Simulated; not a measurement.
**GeAsH3+ (quartet): one geometry, many settings**

What do other methods and options give for GeAsH3+ (quartet) at this geometry, and how long do they take?

Program: an electronic-structure code, Gaussian basis. Level of theory: the settings change from run to run. These are calculated values, not measurements.

24 further runs of the same task are left out: 11 that didn't finish, 13 set aside as unsound or not needed.

## 1. The geometry

The geometry is a PBE0/def2-TZVP stationary point (not a proven minimum) of the parent state, kept for this charge and spin. No spin-orbit coupling is included. The filled d shell of Ge, As may be among the frozen orbitals whatever the setting's name suggests; the logs give the count.

5 atoms, charge 1, spin multiplicity 4.

Atoms are counted from 1 here; the program's logs count them from 0.

Bond lengths: Ge1–As2 2.414 Å, Ge1–H3 1.557 Å, As2–H4 1.522 Å, As2–H5 1.522 Å. Angles: As2–Ge1–H3 114.2°, Ge1–As2–H4 97.6°, Ge1–As2–H5 97.6°, H4–As2–H5 92.8°.

## 2. MP2 on ROHF/cc-pVDZ

The input, in.yaml:

```yaml
crystal:
  periodic: [false, false, false]
  atoms:
    - {symbol: Ge, position_ang: [0.000000, 0.064628, 1.230152]}
    - {symbol: As, position_ang: [0.000000, -0.070415, -1.180173]}
    - {symbol: H, position_ang: [0.000000, -1.317769, 1.946080]}
    - {symbol: H, position_ang: [1.101747, 0.947133, -1.438211]}
    - {symbol: H, position_ang: [-1.101747, 0.947133, -1.438211]}
basis:
  gaussian: {orbitals: cc-pVDZ}
total_charge: 1
magnetization: {spin_polarized: false, initial_magnetization: 3}
correlation: {method: mp2, electrons: outside_noble_gas}
output: {forces: true}
```

Run with:

```sh
> dft run in.yaml --threads 1 --pin off --events-out ev --progress --plain --max-ram 2393MiB
```

The log of the run:

```text
Functional definition: HF
  name "HF"
  cite "Fock, Z. Phys. 61, 126 (1930) doi:10.1007/BF01340294"
  parent pbe
  exchange = exact_x
  correlation = 0
786 factors; integrals over basis functions are off by at most 1.2e-3 eV
mean field evaluation 1: about -117303.7471 eV, gradient 9.5e0 eV
mean field evaluation 2: about -117303.7513 eV, gradient 9.5e0 eV
mean field evaluation 4: about -117304.7508 eV, gradient 1.1e0 eV
mean field evaluation 8: about -117304.7817 eV, gradient 3.9e-3 eV
mean field -117304.78174377 eV, -4310.8712170466 hartree, gradient 3.7e-6 eV, S^2 3.750000; 0 other end points of the search recorded, 0 dependent functions left out
mean field evaluation 16: about -117304.8660 eV, gradient 1.1e0 eV
28 core orbitals not correlated: weight in the atoms' cores, before any rotation towards them, 1.000 or more for the frozen orbitals, at most 0.000 for the correlated occupied ones
reference -117304.78174377 eV, -4310.8712170466 hartree; 7, 4 occupied and 34, 37 virtual orbitals, 786 factors
second order -4.04604156 eV of doubles, -0.06874370 eV of singles
the calculation of the forces begins
mean field evaluation 32: about -117304.7817 eV, gradient 3.7e-6 eV
Total energy: -117308.89652903 eV, -4311.0224326160 hartree
Atom 0 at     0.000000     0.064628     1.230152 Å, force    -0.000000    -0.756288     1.574691 eV/Å
Atom 1 at     0.000000    -0.070415    -1.180173 Å, force     0.000000     1.774583    -0.361051 eV/Å
Atom 2 at     0.000000    -1.317769     1.946080 Å, force     0.000000     0.209222    -0.075153 eV/Å
Atom 3 at     1.101747     0.947133    -1.438211 Å, force     0.147566    -0.613759    -0.569243 eV/Å
Atom 4 at    -1.101747     0.947133    -1.438211 Å, force    -0.147566    -0.613759    -0.569243 eV/Å
Dipole moment:     0.000000     0.027356    -0.292096 e Å
```

Wall time 6.5 s (1 thread of Arm Neoverse V1, shared host).

## 3. BCCD on ROHF/6-31G*

Edit in.yaml of step 2 so:

```diff
@@ -9,6 +9,6 @@
 basis:
-  gaussian: {orbitals: cc-pVDZ}
+  gaussian: {orbitals: "6-31G*"}
 total_charge: 1
 magnetization: {spin_polarized: false, initial_magnetization: 3}
-correlation: {method: mp2, electrons: outside_noble_gas}
-output: {forces: true}
+correlation: {method: bccd, electrons: outside_noble_gas}
+accuracy: high
```

Same command.

The log of the run, cut to the lines that bear on the results:

```text
Functional definition: HF
  name "HF"
  cite "Fock, Z. Phys. 61, 126 (1930) doi:10.1007/BF01340294"
  parent pbe
[...]
1377 factors; integrals over basis functions are off by at most 1.2e-8 eV
[...]
mean field -117290.58844758 eV, -4310.3496230325 hartree, gradient 5.9e-8 eV, S^2 3.750000; 1 other end points of the search recorded, 0 dependent functions left out
[...]
determinant -117290.58844758 eV, -4310.3496230325 hartree, with singles and doubles -117295.14010248 eV, -4310.5168932646 hartree
determinant -117288.57309748 eV, -4310.2755602823 hartree, with singles and doubles -117293.67397793 eV, -4310.4630141814 hartree
28 core orbitals not correlated: weight in the atoms' cores, before any rotation towards them, 1.000 or more for the frozen orbitals, at most 0.000 for the correlated occupied ones
reference -117290.58844758 eV, -4310.3496230325 hartree; 7, 4 occupied and 41, 44 virtual orbitals, 1377 factors
second order -3.51580229 eV of doubles, -0.06767692 eV of singles
cycle   1  -4.55674523 eV  change   -1.1e-1 eV  update   1.8e-2
[...]
cycle  26  -4.56547656 eV  change   2.3e-10 eV  update   1.1e-9
Total energy: -117295.15392415 eV, -4310.5174012016 hartree
```

Wall time 13 s (1 thread of Arm Neoverse V1, shared host); peak memory 0.34 GiB.

From the report: correlation -4.5655 eV; largest double amplitude 0.05.

## 4. CASCI(9,6)/STO-3G

Edit in.yaml of step 3 so:

```diff
@@ -9,6 +9,6 @@
 basis:
-  gaussian: {orbitals: "6-31G*"}
+  gaussian: {orbitals: STO-3G}
 total_charge: 1
 magnetization: {spin_polarized: false, initial_magnetization: 3}
-correlation: {method: bccd, electrons: outside_noble_gas}
-accuracy: high
+correlation: {active_space: {window: {electrons: 9, orbitals: 6}, fixed_orbitals: true, states: [{multiplicity: 4, weights: [0.5, 1, 1]}], root: 1}}
+scf: {lower_state_search: light}
```

Same command.

The log of the run:

```text
Functional definition: HF
  name "HF"
  cite "Fock, Z. Phys. 61, 126 (1930) doi:10.1007/BF01340294"
  parent pbe
  exchange = exact_x
  correlation = 0
500 factors; integrals over basis functions are off by at most 4.0e-8 eV
mean field evaluation 1: about -115987.5447 eV, gradient 6.3e0 eV
mean field evaluation 2: about -115987.5526 eV, gradient 6.3e0 eV
mean field evaluation 4: about -115988.2662 eV, gradient 4.7e-1 eV
mean field evaluation 8: about -115988.2692 eV, gradient 1.7e-6 eV
mean field -115988.26920099 eV, -4262.4902734637 hartree, gradient 2.3e-6 eV, S^2 3.750000; 0 other end points of the search recorded, 0 dependent functions left out
reference -115988.26920099 eV, -4262.4902734637 hartree; 35, 32 occupied and 4, 7 virtual orbitals, 500 factors
state -115988.27079745 eV, -4262.4903321328 hartree
state -115985.29479841 eV, -4262.3809661852 hartree
state -115983.02518898 eV, -4262.2975595768 hartree
Total energy: -115985.29479841 eV, -4262.3809661852 hartree
```

Run time: 0.42 s. Hardware: 1 thread of Arm Neoverse V1, shared host.

From the report: 12 determinants; active occupations (of the averaged states) 2.00, 1.80, 1.60, 1.60, 1.00, 1.00.

## 5. HF/6-31G*

The input, in.yaml:

```yaml
crystal:
  periodic: [false, false, false]
  atoms:
    - {symbol: Ge, position_ang: [0.000000, 0.064628, 1.230152]}
    - {symbol: As, position_ang: [0.000000, -0.070415, -1.180173]}
    - {symbol: H, position_ang: [0.000000, -1.317769, 1.946080]}
    - {symbol: H, position_ang: [1.101747, 0.947133, -1.438211]}
    - {symbol: H, position_ang: [-1.101747, 0.947133, -1.438211]}
basis:
  gaussian: {orbitals: "6-31G*"}
total_charge: 1
magnetization: {spin_polarized: true, initial_magnetization: 3}
hamiltonian: {xc: hf, pseudopotentials: {relativity: none}}
output: {forces: true, orbitals: {seedname: orbitals}}
```

Launched as before.

The log of the run, cut to the lines that bear on the results:

```text
Functional definition: HF
  name "HF"
  cite "Fock, Z. Phys. 61, 126 (1930) doi:10.1007/BF01340294"
  parent pbe
[...]
737 factors; integrals over basis functions are off by at most 9.3e-4 eV
[...]
mean field -117290.71466127 eV, -4310.3542612998 hartree, gradient 1.5e-5 eV, S^2 3.762236; 0 other end points of the search recorded, 0 dependent functions left out
[...]
reference -117290.71466127 eV, -4310.3542612998 hartree; 35, 32 occupied and 41, 44 virtual orbitals, 737 factors
Total energy: -117290.71466127 eV, -4310.3542612998 hartree
Atom 0 at     0.000000     0.064628     1.230152 Å, force    -0.000000    -0.979195     1.701092 eV/Å
Atom 1 at     0.000000    -0.070415    -1.180173 Å, force    -0.000000     2.279099    -0.381065 eV/Å
Atom 2 at     0.000000    -1.317769     1.946080 Å, force    -0.000000     0.378793    -0.163654 eV/Å
Atom 3 at     1.101747     0.947133    -1.438211 Å, force     0.019824    -0.839348    -0.578186 eV/Å
Atom 4 at    -1.101747     0.947133    -1.438211 Å, force    -0.019824    -0.839348    -0.578186 eV/Å
Dipole moment:    -0.000000     0.015464    -0.332032 e Å
```

Wall time 4.2 s (1 thread of Arm Neoverse V1, shared host).

From the report: ⟨S²⟩ of the determinant 3.762 (pure quartet: 3.75).

## 6. CCSD(T)/6-31G*

Edit in.yaml of step 5 so:

```diff
@@ -12,3 +12,3 @@
 magnetization: {spin_polarized: true, initial_magnetization: 3}
-hamiltonian: {xc: hf, pseudopotentials: {relativity: none}}
-output: {forces: true, orbitals: {seedname: orbitals}}
+hamiltonian: {xc: {name: PBE0}}
+correlation: {method: ccsd_t, electrons: outside_noble_gas}
```

The command is unchanged.

The log of the run, cut to the lines that bear on the results:

```text
Functional definition: PBE0
  name "PBE0"
  cite "Adamo & Barone, J. Chem. Phys. 110, 6158 (1999) doi:10.1063/1.478522"
  cite "Perdew, Burke & Ernzerhof, Phys. Rev. Lett. 77, 3865 (1996) doi:10.1103/PhysRevLett.77.3865"
  parent pbe
[...]
737 factors; integrals over basis functions are off by at most 9.3e-4 eV
[...]
mean field -117366.64735565 eV, -4313.1447363494 hartree, gradient 9.6e-6 eV, S^2 3.755192; 2 other end points of the search recorded, 0 dependent functions left out
28 core orbitals not correlated: weight in the atoms' cores, before any rotation towards them, 0.999 or more for the frozen orbitals, at most 0.000 for the correlated occupied ones
reference -117289.98350961 eV, -4310.3273919718 hartree; 7, 4 occupied and 41, 44 virtual orbitals, 737 factors
second order -3.80355539 eV of doubles, -0.24679522 eV of singles
cycle   1  -4.59715852 eV  change   -5.5e-1 eV  update   6.4e-2
[...]
cycle  12  -4.84367724 eV  change    2.0e-6 eV  update   8.9e-6
perturbative correction -0.14114476 eV, -0.0051869744 hartree
Total energy: -117294.96833161 eV, -4310.5105808016 hartree
```

Run time: 7.5 s. Hardware: 1 thread of Arm Neoverse V1, shared host.

From the report: ⟨S²⟩ of the determinant 3.755 (pure quartet: 3.75); correlation -4.9848 eV; T1 0.020; largest double amplitude 0.05. The orbitals are Kohn-Sham ones, so correlation energy and T1 don't compare with those on Hartree-Fock orbitals.

## 7. BCCD on UHF/STO-3G

Edit in.yaml of step 6 so:

```diff
@@ -9,6 +9,7 @@
 basis:
-  gaussian: {orbitals: "6-31G*"}
+  gaussian: {orbitals: STO-3G}
 total_charge: 1
 magnetization: {spin_polarized: true, initial_magnetization: 3}
-hamiltonian: {xc: {name: PBE0}}
-correlation: {method: ccsd_t, electrons: outside_noble_gas}
+correlation: {method: bccd, electrons: outside_noble_gas}
+scf: {omitted_lower_state_checks: [cluster_reference]}
+output: {forces: true}
```

The command is unchanged.

The log of the run, cut to the lines that bear on the results:

```text
Functional definition: HF
  name "HF"
  cite "Fock, Z. Phys. 61, 126 (1930) doi:10.1007/BF01340294"
  parent pbe
[...]
393 factors; integrals over basis functions are off by at most 2.8e-5 eV
[...]
mean field -115988.29623629 eV, -4262.4912669927 hartree, gradient 5.3e-6 eV, S^2 3.755315; 0 other end points of the search recorded, 0 dependent functions left out
28 core orbitals not correlated, not the lowest: weight in the atoms' cores, before any rotation towards them, 0.607 or more for the frozen orbitals, at most 0.431 for the correlated occupied ones
reference -115988.29623629 eV, -4262.4912669927 hartree; 7, 4 occupied and 4, 7 virtual orbitals, 393 factors
second order -1.20813290 eV of doubles, -0.00000000 eV of singles
cycle   1  -1.63241340 eV  change   -4.2e-1 eV  update   6.1e-2
[...]
cycle  13  -1.91112472 eV  change    1.8e-6 eV  update   1.2e-6
[...]
Total energy: -115990.20736101 eV, -4262.5614995309 hartree
Atom 0 at     0.000000     0.064628     1.230152 Å, force    -0.000000    -1.995702     1.566006 eV/Å
Atom 1 at     0.000000    -0.070415    -1.180173 Å, force     0.000000     2.265777     0.391603 eV/Å
Atom 2 at     0.000000    -1.317769     1.946080 Å, force    -0.000000     1.399347    -0.784001 eV/Å
Atom 3 at     1.101747     0.947133    -1.438211 Å, force    -0.044121    -0.834711    -0.586804 eV/Å
Atom 4 at    -1.101747     0.947133    -1.438211 Å, force     0.044121    -0.834711    -0.586804 eV/Å
Dipole moment:     0.000000     0.100491    -0.436128 e Å
Checks for a lower state left out: cluster_reference
```

It took 1.2 s on 1 thread of Arm Neoverse V1, shared host.

From the report: ⟨S²⟩ of the determinant 3.755 (pure quartet: 3.75); correlation -1.9111 eV; largest double amplitude 0.08.

## 8. CCSD(T) on ROHF/def2-SVP

Edit in.yaml of step 7 so:

```diff
@@ -9,7 +9,6 @@
 basis:
-  gaussian: {orbitals: STO-3G}
+  gaussian: {orbitals: def2-SVP, point_charges: [{charge: 1.00, position_ang: [6.076, -0.826, 0.636]}]}
 total_charge: 1
-magnetization: {spin_polarized: true, initial_magnetization: 3}
-correlation: {method: bccd, electrons: outside_noble_gas}
-scf: {omitted_lower_state_checks: [cluster_reference]}
+magnetization: {spin_polarized: false, initial_magnetization: 3}
+correlation: {method: ccsd_t, electrons: outside_noble_gas}
 output: {forces: true}
```

Launched as before.

The log of the run, cut to the lines that bear on the results:

```text
Functional definition: HF
  name "HF"
  cite "Fock, Z. Phys. 61, 126 (1930) doi:10.1007/BF01340294"
  parent pbe
[...]
783 factors; integrals over basis functions are off by at most 1.3e-3 eV
[...]
mean field -117289.50243421 eV, -4310.3097127771 hartree, gradient 8.0e-6 eV, S^2 3.750000; 1 other end points of the search recorded, 0 dependent functions left out
determinant -117289.50243421 eV, -4310.3097127771 hartree, with singles and doubles -117294.69142772 eV, -4310.5004047712 hartree
determinant -117287.48752392 eV, -4310.2356661898 hartree, with singles and doubles -117293.18717943 eV, -4310.4451246662 hartree
28 core orbitals not correlated: weight in the atoms' cores, before any rotation towards them, 1.000 or more for the frozen orbitals, at most 0.000 for the correlated occupied ones
reference -117289.50243421 eV, -4310.3097127771 hartree; 7, 4 occupied and 44, 47 virtual orbitals, 783 factors
second order -4.10653952 eV of doubles, -0.06818131 eV of singles
cycle   1  -5.17297335 eV  change   -1.3e-1 eV  update   1.4e-2
[...]
cycle  13  -5.18534734 eV  change    5.7e-7 eV  update   9.7e-7
perturbative correction -0.15359123 eV, -0.0056443737 hartree
[...]
Total energy: -117294.84137278 eV, -4310.5059151508 hartree
Atom 0 at     0.000000     0.064628     1.230152 Å, force    -0.069457    -0.447692     1.580520 eV/Å
Atom 1 at     0.000000    -0.070415    -1.180173 Å, force    -0.204246     1.514900    -0.556749 eV/Å
Atom 2 at     0.000000    -1.317769     1.946080 Å, force    -0.027707    -0.027984     0.029697 eV/Å
Atom 3 at     1.101747     0.947133    -1.438211 Å, force     0.163529    -0.482748    -0.549482 eV/Å
Atom 4 at    -1.101747     0.947133    -1.438211 Å, force    -0.173154    -0.514561    -0.554625 eV/Å
Dipole moment:    -0.142055     0.026799    -0.290417 e Å
```

Run time: 16 s. Hardware: 1 thread of Arm Neoverse V1, shared host; peak memory 0.28 GiB.

From the report: correlation -5.3389 eV; T1 0.029; largest double amplitude 0.04.

## 9. MP2 on UHF/cc-pVDZ

The input, in.yaml:

```yaml
crystal:
  periodic: [false, false, false]
  atoms:
    - {symbol: Ge, position_ang: [0.000000, 0.064628, 1.230152]}
    - {symbol: As, position_ang: [0.000000, -0.070415, -1.180173]}
    - {symbol: H, position_ang: [0.000000, -1.317769, 1.946080]}
    - {symbol: H, position_ang: [1.101747, 0.947133, -1.438211]}
    - {symbol: H, position_ang: [-1.101747, 0.947133, -1.438211]}
basis:
  gaussian: {orbitals: cc-pVDZ}
total_charge: 1
magnetization: {spin_polarized: true, initial_magnetization: 3}
correlation: {method: mp2, electrons: outside_noble_gas}
accuracy: high
scf: {lower_state_search: light}
output: {forces: true}
```

Same command.

The log of the run, cut to the lines that bear on the results:

```text
Functional definition: HF
  name "HF"
  cite "Fock, Z. Phys. 61, 126 (1930) doi:10.1007/BF01340294"
  parent pbe
[...]
1481 factors; integrals over basis functions are off by at most 4.5e-9 eV
[...]
mean field -117304.90798512 eV, -4310.8758563308 hartree, gradient 2.9e-8 eV, S^2 3.762365; 2 other end points of the search recorded, 0 dependent functions left out
28 core orbitals not correlated: weight in the atoms' cores, before any rotation towards them, 1.000 or more for the frozen orbitals, at most 0.000 for the correlated occupied ones
reference -117304.90798512 eV, -4310.8758563308 hartree; 7, 4 occupied and 34, 37 virtual orbitals, 1481 factors
second order -4.01177690 eV of doubles, -0.00000000 eV of singles
[...]
Total energy: -117308.91976202 eV, -4311.0232864126 hartree
Atom 0 at     0.000000     0.064628     1.230152 Å, force    -0.000000    -0.701968     1.587180 eV/Å
Atom 1 at     0.000000    -0.070415    -1.180173 Å, force     0.000000     1.740053    -0.400789 eV/Å
Atom 2 at     0.000000    -1.317769     1.946080 Å, force     0.000000     0.175678    -0.072106 eV/Å
Atom 3 at     1.101747     0.947133    -1.438211 Å, force     0.137540    -0.606882    -0.557143 eV/Å
Atom 4 at    -1.101747     0.947133    -1.438211 Å, force    -0.137540    -0.606882    -0.557143 eV/Å
Dipole moment:     0.000000     0.024703    -0.283624 e Å
```

It took 13 s on 1 thread of Arm Neoverse V1, shared host; peak memory 0.27 GiB.

From the report: ⟨S²⟩ of the determinant 3.762 (pure quartet: 3.75).

## 10. CCSD(T)/cc-pVDZ

Edit in.yaml of step 9 so:

```diff
@@ -9,8 +9,8 @@
 basis:
-  gaussian: {orbitals: cc-pVDZ}
+  gaussian: {orbitals: cc-pVDZ, fitting: {mean_field: def2-universal-jkfit}}
 total_charge: 1
-magnetization: {spin_polarized: true, initial_magnetization: 3}
-correlation: {method: mp2, electrons: outside_noble_gas}
+magnetization: {spin_polarized: false, initial_magnetization: 3}
+hamiltonian: {xc: {name: PBE}}
+correlation: {method: ccsd_t, electrons: outside_noble_gas}
 accuracy: high
-scf: {lower_state_search: light}
 output: {forces: true}
```

Launched as before.

The log of the run, cut to the lines that bear on the results:

```text
Functional definition: PBE
  name "PBE"
  cite "Perdew, Burke & Ernzerhof, Phys. Rev. Lett. 77, 3865 (1996) doi:10.1103/PhysRevLett.77.3865"
  parent pbe
[...]
586 factors; integrals over basis functions are off by at most 3.9e-1 eV
[...]
mean field -117377.06078501 eV, -4313.5274228197 hartree, gradient 6.3e-8 eV, S^2 3.750000; 2 other end points of the search recorded, 0 dependent functions left out
28 core orbitals not correlated: weight in the atoms' cores, before any rotation towards them, 0.999 or more for the frozen orbitals, at most 0.000 for the correlated occupied ones
reference -117303.64750796 eV, -4310.8295346496 hartree; 7, 4 occupied and 34, 37 virtual orbitals, 586 factors
second order -4.45788901 eV of doubles, -0.46273586 eV of singles
cycle   1  -5.51090732 eV  change   -5.9e-1 eV  update   6.4e-2
[...]
cycle  26  -5.76470070 eV  change   3.3e-10 eV  update  9.4e-10
perturbative correction -0.16039575 eV, -0.0058944351 hartree
[...]
Total energy: -117309.57260441 eV, -4311.0472779279 hartree
Atom 0 at     0.000000     0.064628     1.230152 Å, force    -0.000000    -0.366536     1.580318 eV/Å
Atom 1 at     0.000000    -0.070415    -1.180173 Å, force     0.000000     1.345419    -0.527723 eV/Å
Atom 2 at     0.000000    -1.317769     1.946080 Å, force     0.000000    -0.105871     0.058070 eV/Å
Atom 3 at     1.101747     0.947133    -1.438211 Å, force     0.239357    -0.436506    -0.555332 eV/Å
Atom 4 at    -1.101747     0.947133    -1.438211 Å, force    -0.239357    -0.436506    -0.555332 eV/Å
Dipole moment:     0.000000     0.010223    -0.254901 e Å
```

Wall time 31 s (1 thread of Arm Neoverse V1, shared host).

From the report: correlation -5.9251 eV; T1 0.036; largest double amplitude 0.05. The orbitals are Kohn-Sham ones, so correlation energy and T1 don't compare with those on Hartree-Fock orbitals.

## 11. The runs in one table

Where basis and cores are those of an earlier UCCSDT(Q)/cc-pVDZ run (-117310.1257 eV), and the state is the same kind, the miss against it is given.

```csv
level,correlated,functions,energy (eV),from UCCSDT(Q) (meV),time
MP2 on ROHF/cc-pVDZ,outside noble gas,69,-117308.8965,1229.2,6.5 s
BCCD on ROHF/6-31G*,outside noble gas,76,-117295.1539,,13 s
"CASCI(9,6)/STO-3G (excited root 1 of an average)",,39,-115985.2948,,0.42 s
HF/6-31G*,,76,-117290.7147,,4.2 s
CCSD(T)/6-31G* (on PBE0 orbitals),outside noble gas,76,-117294.9683,,7.5 s
BCCD on UHF/STO-3G,outside noble gas,39,-115990.2074,,1.2 s
CCSD(T) on ROHF/def2-SVP (beside a point charge),outside noble gas,79,-117294.8414,,16 s
MP2 on UHF/cc-pVDZ,outside noble gas,69,-117308.9198,1205.9,13 s
CCSD(T)/cc-pVDZ (on PBE orbitals),outside noble gas,69,-117309.5726,553.1,31 s
```

## 12. What came out

| quantity | value |
| --- | --- |
| runs | 9 |
| quickest | CASCI(9,6)/STO-3G (excited root 1 of an average), 0.42 s |
| slowest | CCSD(T)/cc-pVDZ (on PBE orbitals), 31 s |

Total energies in different bases, with other cores or another treatment of relativity can't be set against each other. CCSD(T)/cc-pVDZ (on PBE orbitals) took 74 times as long as CASCI(9,6)/STO-3G (excited root 1 of an average); the jobs differ in more than the method. Among the correlated runs with a miss given, it spans +553 to +1229 meV. Cores frozen from Kohn-Sham orbitals shift the total energy.
